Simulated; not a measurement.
# Pt: which structure is lowest, part 3 of 3

2 trial structures of Pt are relaxed, then compared.

DFT r2SCAN, scalar-relativistic, plane waves, PAW. The steps go on from the part before.

**7. Coarse relaxation (candidate B)**


The input, input.yaml:

```yaml
crystal:
  lattice:
    - [2.7606656158, 0.0, 0.0]
    - [-1.3803328079, 2.3908065546, 0.0]
    - [0.0, 0.0, 4.792134]
  atoms:
    - { symbol: Pt, position: [0.66666667, 0.33333333, 0.75] }
    - { symbol: Pt, position: [0.33333333, 0.66666667, 0.25] }
basis:
  ecutwfc: 500
kpoints:
  mp_grid: { grid: [9, 9, 4] }
hamiltonian:
  xc: r2scan
scf:
  occupations: { method: gaussian, width: 0.1 }
  lower_state_search: "off"
output:
  forces: true
  stress: true
  eigenvalues: true
relax:
  adjacent_minimum: "off"
  f_tol: 0.04
  max_steps: 70
  cell: { stress_tol: 0.4 }
```

What it wrote:

```text
Warning: RAYON_NUM_THREADS=1 ignored (pool sized by the plan → 1); use --threads N
Engine: dft, x86_64-unknown-linux-gnu
Pseudopotentials: kind: paw
Pseudopotential: Pt, paw, valence charge 18, recommended cutoff 500 eV (meta_gga), Pt.paw
Functional definition: r2SCAN
  parameter k0 = 0.174
  parameter k1 = 0.065
  parameter a1 = 4.9479
  exchange = r2scan_x(k0 = k0, k1 = k1, a1 = a1)
  correlation = r2scan_c
Crystal: 2 atoms, lattice volume = 31.629 Å³
Basis set: ecut = 500 eV, 773 PW (Γ), exchange–correlation on 96×96×144 points (64 copies of the dense FFT grid, shifted against one another)
Bands: 22, of which v1, the nominal top of the filled ones, is band 18 counted from 1 (17 counted from 0)
Symmetry: 24 space group operations
Space group: P63/mmc (ITA 194), of the structure as read, at distance tolerance 3.2e-5 Å
k-points: 36 of 324
Non-local potential: Pt, projectors of the file, l = 0: 3, l = 1: 2, l = 2: 2, l = 3: 1
PAW form: soft (Blöchl's): semilocal exchange-correlation on the pseudo side does not see the compensation charge
PAW frozen core: Pt, regenerated for the run's functional (the file was generated under x = pbe(κ = 0.804, μ = 0.2195149727645171), c = pbe(β = 0.06672455060314922))
PAW one-centre angular grid: Pt, 590 points (default); XC on 160 Gauss nodes
Initial density: superposition of atomic densities (neutral atoms: chi_scale 0, normalization atom), corrected by the library's trained network
Initial wavefunctions: pseudopotential atomic-orbital guess
Functional: x = r2scan, c = r2scan; τ floored in thin density (d = 2e-4 eV/Å³)
SCF iter   1: F=-25073.414674 eV  HF=-25073.429246 eV  |F-HF|=1.46e-2  |Δ(HF+E_count)|=         —  Δρ=1.57e-2  dr2=5.12e-2  dr2_τ=2.04e-2  ethr=1.77e-3  ⟨swp⟩=5.1  Hψ=3328  notcnv=0
preconditioner: auto → Kerker (q_TF=auto, 2.788 Å⁻¹)  [metal: Δε(μ)=0.041 eV  Ē_g=9.510 eV  σ=0.100 eV  W_gap=0.23  n_scr=10 (ndim 8)  ℏωp=29.5 eV  f_vac=0.000  D(μ)=4.48/eV (n_scr^D=66)]
SCF iter   2: F=-25073.435177 eV  HF=-25073.436214 eV  |F-HF|=1.04e-3  |Δ(HF+E_count)|=   6.97e-3  Δρ=7.69e-3  dr2=8.91e-3  dr2_τ=1.44e-3  ethr=1.42e-4  ⟨swp⟩=2.2  Hψ=1574  notcnv=0
SCF iter   3: F=-25073.437478 eV  HF=-25073.437277 eV  |F-HF|=2.01e-4  |Δ(HF+E_count)|=   1.06e-3  Δρ=2.00e-3  dr2=5.72e-4  dr2_τ=2.74e-5  ethr=2.48e-5  ⟨swp⟩=2.1  Hψ=1259  notcnv=0
SCF iter   4: F=-25073.437560 eV  HF=-25073.437538 eV  |F-HF|=2.25e-5  |Δ(HF+E_count)|=   2.61e-4  Δρ=3.59e-4  dr2=2.23e-5  dr2_τ=3.17e-6  ethr=1.59e-6  ⟨swp⟩=2.0  Hψ=1305  notcnv=0
SCF iter   5: F=-25073.437571 eV  HF=-25073.437568 eV  |F-HF|=3.37e-6  |Δ(HF+E_count)|=   3.01e-5  Δρ=1.05e-4  dr2=3.08e-6  dr2_τ=1.79e-7  ethr=6.19e-8  ⟨swp⟩=2.6  Hψ=1519  notcnv=0
SCF iter   6: F=-25073.437572 eV  HF=-25073.437572 eV  |F-HF|=1.36e-7  |Δ(HF+E_count)|=   4.33e-6  Δρ=2.29e-5  dr2=8.80e-8  dr2_τ=3.59e-8  ethr=2.78e-10  ⟨swp⟩=3.5  Hψ=3648  notcnv=0
SCF 1 converged in 6 iterations: F = -25073.437572 eV  dr2 = 8.80e-8
relax step   1: F+E_penalty+E_count = -25073.43757238 eV  Δ(F+E_penalty+E_count) = +0.000e0 eV  max|allowed force component| = 3.701e-17 eV/Å  Δτ_max = 0.0000 Å  P = -6.406 GPa  Ω = 31.629 Å³  (6 SCF iters, dr2 threshold 1.00e-7 eV, accepted)
Crystal: 2 atoms, lattice volume = 29.188 Å³
Basis set: ecut = 500 eV, 725 PW (Γ), exchange–correlation on 96×96×144 points (64 copies of the dense FFT grid, shifted against one another)
Initial density: handed on by an earlier stage of this run
Initial wavefunctions: those handed on with the density
iter 1 solved again at ethr=4.08e-5 eV; its pass at ethr=3.10e-3 eV (dr2=1.47e-2 eV) is discarded
SCF iter   1: F=-25073.359860 eV  HF=-25073.001356 eV  |F-HF|=3.59e-1  |Δ(HF+E_count)|=         —  Δρ=7.78e-3  dr2=1.48e-2  dr2_τ=4.69e-1  ethr=4.08e-5  ⟨swp⟩=1.0  Hψ=4380  notcnv=0
preconditioner: auto → Kerker (q_TF=auto, 2.825 Å⁻¹)  [metal: Δε(μ)=0.055 eV  Ē_g=10.456 eV  σ=0.100 eV  W_gap=0.29  n_scr=10 (ndim 8)  ℏωp=30.7 eV  f_vac=0.000  D(μ)=4.61/eV (n_scr^D=66)]
SCF iter   2: F=-25073.373473 eV  HF=-25073.372723 eV  |F-HF|=7.50e-4  |Δ(HF+E_count)|=   3.71e-1  Δρ=2.83e-3  dr2=7.66e-4  dr2_τ=7.77e-4  ethr=4.08e-5  ⟨swp⟩=2.0  Hψ=1628  notcnv=0
SCF iter   3: F=-25073.373653 eV  HF=-25073.373433 eV  |F-HF|=2.21e-4  |Δ(HF+E_count)|=   7.10e-4  Δρ=1.65e-3  dr2=2.51e-4  dr2_τ=5.43e-5  ethr=2.13e-6  ⟨swp⟩=1.6  Hψ=1221  notcnv=0
SCF iter   4: F=-25073.373681 eV  HF=-25073.373640 eV  |F-HF|=4.08e-5  |Δ(HF+E_count)|=   2.08e-4  Δρ=7.25e-4  dr2=6.51e-5  dr2_τ=9.63e-6  ethr=6.98e-7  ⟨swp⟩=2.6  Hψ=1407  notcnv=0
SCF iter   5: F=-25073.373695 eV  HF=-25073.373700 eV  |F-HF|=4.50e-6  |Δ(HF+E_count)|=   5.96e-5  Δρ=2.65e-4  dr2=1.68e-5  dr2_τ=7.90e-7  ethr=1.81e-7  ⟨swp⟩=2.7  Hψ=1270  notcnv=0
SCF iter   6: F=-25073.373699 eV  HF=-25073.373701 eV  |F-HF|=2.29e-6  |Δ(HF+E_count)|=   1.16e-6  Δρ=1.17e-4  dr2=4.09e-6  dr2_τ=1.58e-7  ethr=4.66e-8  ⟨swp⟩=2.0  Hψ=1163  notcnv=0
SCF iter   7: F=-25073.373700 eV  HF=-25073.373700 eV  |F-HF|=5.14e-8  |Δ(HF+E_count)|=   8.19e-7  Δρ=2.08e-5  dr2=1.37e-7  dr2_τ=3.87e-9  ethr=5.56e-10  ⟨swp⟩=3.1  Hψ=3290  notcnv=0
SCF 2 converged in 7 iterations: F = -25073.373700 eV  dr2 = 1.37e-7
relax step   2: F+E_penalty+E_count = -25073.37370009 eV  Δ(F+E_penalty+E_count) = +6.387e-2 eV  max|allowed force component| = 2.035e-16 eV/Å  Δτ_max = 0.0000 Å  P = +16.941 GPa  Ω = 29.188 Å³  energy of the carried Pulay correction = +1.157e-3 eV  (7 SCF iters, dr2 threshold 2.00e-7 eV, rejected (line search))
Crystal: 2 atoms, lattice volume = 30.926 Å³
Basis set: ecut = 500 eV, 749 PW (Γ), exchange–correlation on 96×96×144 points (64 copies of the dense FFT grid, shifted against one another)
iter 1 solved again at ethr=5.42e-5 eV; its pass at ethr=3.10e-3 eV (dr2=1.95e-2 eV) is discarded
SCF iter   1: F=-25073.433586 eV  HF=-25073.211814 eV  |F-HF|=2.22e-1  |Δ(HF+E_count)|=         —  Δρ=8.12e-3  dr2=1.96e-2  dr2_τ=2.50e-1  ethr=5.42e-5  ⟨swp⟩=1.0  Hψ=4391  notcnv=0
preconditioner: auto → Kerker (q_TF=auto, 2.798 Å⁻¹)  [metal: Δε(μ)=0.040 eV  Ē_g=9.683 eV  σ=0.100 eV  W_gap=0.22  n_scr=10 (ndim 8)  ℏωp=29.9 eV  f_vac=0.000  D(μ)=4.33/eV (n_scr^D=66)]
SCF iter   2: F=-25073.453572 eV  HF=-25073.454709 eV  |F-HF|=1.14e-3  |Δ(HF+E_count)|=   2.43e-1  Δρ=3.51e-3  dr2=2.45e-3  dr2_τ=1.77e-3  ethr=5.42e-5  ⟨swp⟩=2.0  Hψ=1610  notcnv=0
SCF iter   3: F=-25073.454485 eV  HF=-25073.454681 eV  |F-HF|=1.96e-4  |Δ(HF+E_count)|=   2.76e-5  Δρ=2.02e-3  dr2=6.49e-4  dr2_τ=1.28e-4  ethr=6.80e-6  ⟨swp⟩=1.5  Hψ=1182  notcnv=0
SCF iter   4: F=-25073.454714 eV  HF=-25073.454768 eV  |F-HF|=5.39e-5  |Δ(HF+E_count)|=   8.68e-5  Δρ=5.44e-4  dr2=9.37e-5  dr2_τ=8.26e-6  ethr=1.80e-6  ⟨swp⟩=2.0  Hψ=1487  notcnv=0
SCF iter   5: F=-25073.454737 eV  HF=-25073.454754 eV  |F-HF|=1.66e-5  |Δ(HF+E_count)|=   1.41e-5  Δρ=2.86e-4  dr2=2.70e-5  dr2_τ=1.15e-6  ethr=2.60e-7  ⟨swp⟩=1.9  Hψ=1257  notcnv=0
SCF iter   6: F=-25073.454750 eV  HF=-25073.454756 eV  |F-HF|=5.49e-6  |Δ(HF+E_count)|=   1.64e-6  Δρ=1.57e-4  dr2=7.93e-6  dr2_τ=4.39e-7  ethr=7.49e-8  ⟨swp⟩=1.1  Hψ=975  notcnv=0
SCF iter   7: F=-25073.454758 eV  HF=-25073.454758 eV  |F-HF|=7.78e-7  |Δ(HF+E_count)|=   2.94e-6  Δρ=5.88e-5  dr2=1.12e-6  dr2_τ=6.57e-8  ethr=2.20e-8  ⟨swp⟩=2.5  Hψ=1308  notcnv=0
SCF iter   8: F=-25073.454760 eV  HF=-25073.454760 eV  |F-HF|=3.32e-9  |Δ(HF+E_count)|=   1.49e-6  Δρ=4.25e-6  dr2=5.22e-9  dr2_τ=2.85e-10  ethr=3.10e-9  ⟨swp⟩=2.0  Hψ=1137  notcnv=0
SCF iter   9: F=-25073.454760 eV  HF=-25073.454760 eV  |F-HF|=6.80e-10  |Δ(HF+E_count)|=  3.02e-10  Δρ=1.88e-6  dr2=1.05e-9  dr2_τ=8.73e-11  ethr=3.56e-12  ⟨swp⟩=4.0  Hψ=2791  notcnv=0
SCF 3 converged in 9 iterations: F = -25073.454760 eV  dr2 = 1.05e-9
relax step   3: F+E_penalty+E_count = -25073.45475997 eV  Δ(F+E_penalty+E_count) = -1.719e-2 eV  max|allowed force component| = 2.082e-16 eV/Å  Δτ_max = 0.0000 Å  P = -0.782 GPa  Ω = 30.926 Å³  energy of the carried Pulay correction = +3.253e-4 eV  (9 SCF iters, accepted)
Crystal: 2 atoms, lattice volume = 30.831 Å³
iter 1 solved again at ethr=1.37e-7 eV; its pass at ethr=3.10e-3 eV (dr2=4.92e-5 eV) is discarded
SCF iter   1: F=-25073.455096 eV  HF=-25073.454322 eV  |F-HF|=7.73e-4  |Δ(HF+E_count)|=         —  Δρ=5.40e-4  dr2=5.27e-5  dr2_τ=8.98e-4  ethr=1.37e-7  ⟨swp⟩=3.2  Hψ=4338  notcnv=0
preconditioner: auto → Kerker (q_TF=auto, 2.800 Å⁻¹)  [metal: Δε(μ)=0.088 eV  Ē_g=9.839 eV  σ=0.100 eV  W_gap=0.43  n_scr=10 (ndim 8)  ℏωp=29.9 eV  f_vac=0.000  D(μ)=4.67/eV (n_scr^D=66)]
SCF iter   2: F=-25073.455143 eV  HF=-25073.455143 eV  |F-HF|=2.66e-7  |Δ(HF+E_count)|=   8.21e-4  Δρ=2.35e-4  dr2=6.24e-6  dr2_τ=3.62e-6  ethr=1.37e-7  ⟨swp⟩=2.0  Hψ=1366  notcnv=0
SCF iter   3: F=-25073.455145 eV  HF=-25073.455144 eV  |F-HF|=2.23e-7  |Δ(HF+E_count)|=   1.01e-6  Δρ=1.34e-4  dr2=1.73e-6  dr2_τ=2.10e-7  ethr=1.73e-8  ⟨swp⟩=1.4  Hψ=900  notcnv=0
SCF iter   4: F=-25073.455145 eV  HF=-25073.455145 eV  |F-HF|=4.98e-8  |Δ(HF+E_count)|=   5.79e-7  Δρ=2.22e-5  dr2=1.21e-7  dr2_τ=1.49e-8  ethr=5.56e-10  ⟨swp⟩=2.7  Hψ=3351  notcnv=0
SCF 4 converged in 4 iterations: F = -25073.455145 eV  dr2 = 1.21e-7
relax step   4: F+E_penalty+E_count = -25073.45514483 eV  Δ(F+E_penalty+E_count) = -3.849e-4 eV  max|allowed force component| = 1.307e-16 eV/Å  Δτ_max = 0.0000 Å  P = +0.085 GPa  Ω = 30.831 Å³  energy of the carried Pulay correction = +3.707e-4 eV  (4 SCF iters, dr2 threshold 2.00e-7 eV, accepted)
Basis set: ecut = 500 eV, 749 PW (Γ), exchange–correlation on 80×80×144 points (64 copies of the dense FFT grid, shifted against one another)
Initial wavefunctions: pseudopotential atomic-orbital guess (no wavefunctions were taken with the density)
iter 1 solved again at ethr=9.09e-9 eV; its pass at ethr=3.10e-3 eV (dr2=3.27e-6 eV) is discarded
SCF iter   1: F=-25073.454806 eV  HF=-25073.454805 eV  |F-HF|=2.58e-7  |Δ(HF+E_count)|=         —  Δρ=7.08e-5  dr2=2.65e-7  dr2_τ=2.13e-6  ethr=9.09e-9  ⟨swp⟩=4.0  Hψ=5902  notcnv=0
preconditioner: auto → Kerker (q_TF=auto, 2.800 Å⁻¹)  [metal: Δε(μ)=0.087 eV  Ē_g=9.838 eV  σ=0.100 eV  W_gap=0.43  n_scr=10 (ndim 8)  ℏωp=29.9 eV  f_vac=0.000  D(μ)=4.66/eV (n_scr^D=66)]
SCF iter   2: F=-25073.454806 eV  HF=-25073.454806 eV  |F-HF|=6.84e-8  |Δ(HF+E_count)|=   3.54e-7  Δρ=3.72e-5  dr2=7.63e-8  dr2_τ=6.06e-8  ethr=7.36e-10  ⟨swp⟩=2.2  Hψ=1432  notcnv=0
SCF iter   3: F=-25073.454806 eV  HF=-25073.454806 eV  |F-HF|=1.64e-9  |Δ(HF+E_count)|=   7.98e-8  Δρ=2.27e-6  dr2=8.38e-10  dr2_τ=1.42e-10  ethr=3.56e-12  ⟨swp⟩=3.5  Hψ=3648  notcnv=0
SCF 5 converged in 3 iterations: F = -25073.454806 eV  dr2 = 8.38e-10
relax step   5: F+E_penalty+E_count = -25073.45480575 eV  Δ(F+E_penalty+E_count) = +3.391e-4 eV  max|allowed force component| = 1.307e-16 eV/Å  Δτ_max = 0.0000 Å  P = +0.076 GPa  Ω = 30.831 Å³  stress off target by 2.38e-1 GPa  SCF on the basis re-selected at this cell (its energy is not comparable with the rows above)  (3 SCF iters)
basis re-selected at this cell: Δ(F+E_penalty+E_count) = +3.391e-4 eV, ΔP = -0.009 GPa vs the last step (what re-selecting the basis moved, of the pressure what is left beyond the Pulay correction that the steps carried, after the strain that the cell walked since its last selection, with what the two solves' SCF thresholds leave and, on support functions, any second-order correction that the steps lacked; it is no measure of the basis error at this ecutwfc). The dense FFT grid was sized anew with the basis: this SCF ran on 20×20×36 points, the steps before it on 24×24×36, so part of this shift can come from that change (see relax.cell in the input reference). This SCF's stress stands 2.38e-1 GPa from its target on what of the cell is left free (relax.cell.stress_tol is 4.00e-1 GPa) and its largest allowed force component is 1.31e-16 eV/Å (relax.f_tol is 4.00e-2 eV/Å): within both
SCF converged after 3 iterations
Free energy (F): -25073.454806 eV
Harris-Foulkes:  -25073.454806 eV  (|F-HF|=1.64e-9)
Internal energy: -25073.431495 eV  (E = F + TS)
E sigma→0 (E₀):  -25073.443151 eV
Entropy (-TS):   -0.023310 eV (-11.655 meV/atom)
Fermi energy:    22.409511 eV
--- Per-component energies (eV) ---
  E_band       = -314.488502
  E_kinetic    = 1275.776338
  E_local      = -2997.285269  (includes V_loc(G=0)·N_el)
  E_nonlocal   = 404.215592
  E_hartree    = 1115.105330
  E_xc         = -500.270876
  E_vxc        = -675.092341  (∫ρ·V_xc dr)
  E_paw        = -18959.826954  (= ΣΔE_a)
  E_vpaw       = -595.436178  (= ΣTr[D̂ρ^β])
  E_aug_tail   = 0.000297  (compensation charges beyond the density's cutoff)
  E_vtau       = 43.121677  (kinetic-family band-sum trace: ∫τ·v_τ [+ j·A + Jᵃ·Aᵃ] dr)
  E_ewald      = -5410.682964
  E_core_change = -0.462989  (= ΣΔE_core)
  E_smearing   = -0.023310  (= −TS)
  E_closure    = -0.000000  (closes the sum)
  Σ components = -25073.454806   (vs F -25073.454806, Δ=0.00e0)
--- Forces (eV/Å), atoms counted from 1 ---
  atom   1  Pt     0.00000000    -0.00000000     0.00000000
  atom   2  Pt    -0.00000000     0.00000000    -0.00000000
  max |Σ_I F_I| component: 1.85e-17 eV/Å
--- Stress (GPa, compression-positive) ---
       -0.004490       0.000000       0.000000
        0.000000      -0.004490      -0.000000
        0.000000      -0.000000       0.237915
  P = ⅓ Tr σ = 0.0763 GPa (0.763 kbar)
--- Band table (eV; the first three rows and the last of 36) ---
  k-point 0: bands = ["-78.0105", "-77.9866", "-31.7255", "-31.4667", "-31.4667", "-31.4213", "-31.4213", "-31.3434", "12.2350", "14.8845", "18.1624", "18.7462", "18.7462", "19.1255", "19.1255", "20.4691", "20.4691", "21.7667", "22.1364", "22.1364", "27.4640", "38.3741"]
  k-point 1: bands = ["-78.0070", "-77.9901", "-31.6705", "-31.4601", "-31.4601", "-31.4280", "-31.4280", "-31.4004", "12.7770", "14.7853", "18.0607", "18.6944", "18.6944", "18.9832", "18.9832", "19.8705", "20.8367", "20.8367", "22.0055", "22.0055", "30.3875", "37.2924"]
  k-point 2: bands = ["-77.9986", "-77.9986", "-31.5365", "-31.5365", "-31.4441", "-31.4441", "-31.4441", "-31.4441", "14.0260", "14.0260", "18.2234", "18.2234", "18.7535", "18.7535", "18.7535", "18.7535", "21.5269", "21.5269", "21.5269", "21.5269", "35.0428", "35.0428"]
  k-point 35: bands = ["-77.9632", "-77.9632", "-31.7954", "-31.7954", "-31.7644", "-31.7644", "-31.4380", "-31.4380", "16.9837", "16.9837", "17.6574", "17.6574", "18.5270", "18.5270", "19.8011", "19.8011", "22.2470", "22.2470", "29.5440", "29.5440", "29.5772", "29.5772"]
--- Relaxed structure (4 steps of the walk, 3 accepted, 1 SCFs on fresh bases) ---
  F+E_penalty+E_count = -25073.45480575 eV   max|allowed force component| = 1.307e-16 eV/Å   (the final SCF, on the basis selected at the relaxed cell)
  cell:  # Å, volume = 30.8313 Å³
    - [2.732137292718147, -1.7933041336026406e-33, 8.966520668013203e-34]
    - [-1.3660686463590734, 2.3661003021207563, -6.677962357866888e-19]
    - [1.5564640755222237e-33, -1.3385311498345156e-18, 4.769316725722302]
  atoms:
    - { symbol: Pt, position: [0.6666666666666667, 0.33333333333333337, 0.7500000000000001] }
    - { symbol: Pt, position: [0.33333333333333337, 0.6666666666666667, 0.25000000000000006] }
```

Run time: 11 s. Hardware: 1 thread of an x86-64 CPU, shared host; peak memory 0.54 GiB.

Step by step:

```
step  energy from step 1 (eV/cell)  largest force component (eV/Å)  pressure (GPa)  volume (Å³)
   1                        0.0000                          0.0000           -6.41        31.63
   2                        0.0639                          0.0000           16.94        29.19
   3                       -0.0172                          0.0000           -0.78        30.93
   4                       -0.0176                          0.0000            0.09        30.83
   5                       -0.0172                          0.0000            0.08        30.83
```

Step 1 is the start. Step 5 repeats the geometry before it on a plane-wave basis chosen anew for that cell, so its energy need not be comparable with the rows above. The walk judges its steps with a correction for the finite basis (Pulay term) that this column leaves out, so accepted steps can climb here and lower ones be refused.

|  | before | after | change |
| --- | --- | --- | --- |
| a (Å) | 2.761 | 2.732 | -1.0 % |
| b (Å) | 2.761 | 2.732 | -1.0 % |
| c (Å) | 4.792 | 4.769 | -0.5 % |
| volume (Å³/atom) | 15.81 | 15.42 | -2.5 % |
| shortest distance (Å) | 2.761 | 2.732 | -1.0 % |
| space group (0.01 Å) | P6_3/mmc | P6_3/mmc | same |

The run keeps the 24 symmetry operations of the start, so it could not have lowered the symmetry.

**8. Full relaxation (candidate B)**

The input, input.yaml:

```yaml
crystal:
  lattice:
    - [2.7321372927, 0.0, 0.0]
    - [-1.3660686464, 2.3661003021, 0.0]
    - [0.0, 0.0, 4.7693167257]
  atoms:
    - { symbol: Pt, position: [0.6666666667, 0.3333333333, 0.75] }
    - { symbol: Pt, position: [0.3333333333, 0.6666666667, 0.25] }
basis:
  ecutwfc: 500
kpoints:
  mp_grid: { grid: [24, 24, 12] }
hamiltonian:
  xc: r2scan
scf:
  occupations: { method: gaussian, width: 0.1 }
output:
  forces: true
  stress: true
  eigenvalues: true
relax:
  adjacent_minimum: "off"
  f_tol: 0.01
  max_steps: 80
  cell: { stress_tol: 0.05 }
```

What it wrote (excerpt; [...] marks lines left out):

```text
Warning: RAYON_NUM_THREADS=1 ignored (pool sized by the plan → 1); use --threads N
[...]
[... 3 set-up lines as earlier in the session ...]
[...]
Crystal: 2 atoms, lattice volume = 30.831 Å³
Basis set: ecut = 500 eV, 749 PW (Γ), exchange–correlation on 80×80×144 points (64 copies of the dense FFT grid, shifted against one another)
[...]
  F+E_penalty+E_count = -25073.45880732 eV   max|allowed force component| = 3.701e-17 eV/Å   (the final SCF, on the basis selected at the relaxed cell)
  cell:  # Å, volume = 30.8214 Å³
    - [2.734163059680736, 2.8888981995863296e-11, 0.0]
    - [-1.3670815298653864, 2.3678546677580607, 0.0]
    - [0.0, 0.0, 4.760723787722986]
  atoms:
    - { symbol: Pt, position: [0.6666666666666667, 0.33333333333333337, 0.7499999999999999] }
    - { symbol: Pt, position: [0.33333333333333337, 0.6666666666666667, 0.24999999999999997] }
```

Run time: 79 s. Hardware: 1 thread of an x86-64 CPU, shared host; peak memory 0.76 GiB.

Step by step:

```csv
step,E - E(step 1) (eV/cell),largest force component (eV/Å),pressure (GPa),volume (Å³)
1,0.0000,0.0000,-0.01,30.83
2,-0.0001,0.0000,0.11,30.81
3,-0.0001,0.0000,-0.08,30.83
4,-0.0001,0.0000,0.00,30.82
5,-0.0001,0.0000,0.00,30.82
```

Step 1 is the start. Step 5 repeats the geometry before it on a plane-wave basis chosen anew for that cell, so its energy need not be comparable with the rows above.

|  | before | after | change |
| --- | --- | --- | --- |
| a (Å) | 2.732 | 2.734 | +0.1 % |
| b (Å) | 2.732 | 2.734 | +0.1 % |
| c (Å) | 4.769 | 4.761 | -0.2 % |
| volume (Å³/atom) | 15.42 | 15.41 | 0.0 % |
| shortest distance (Å) | 2.732 | 2.734 | +0.1 % |
| space group (0.01 Å) | P6_3/mmc | P6_3/mmc | same |

The run keeps the 24 symmetry operations of the start, so it could not have lowered the symmetry.

**9. Ranking**

This closing draws on all 3 parts.

```
candidate                                                                start  space group at the end  atoms  volume (Å³/atom)  energy above the lowest (meV/atom)  gap on the mesh (eV)
        A                 structure reported for this formula (Fm-3m, No. 225)                   Fm-3m      1             15.29                                 0.0                  0.00
        B  structure listed in a database for this formula (P6_3/mmc, No. 194)                P6_3/mmc      2             15.41                                60.9                  0.00
```

In words: The lowest is A, in Fm-3m; B follows 61 meV/atom higher. Other structures, not tried here, may lie lower. The runs treat Pt without spin-orbit coupling.
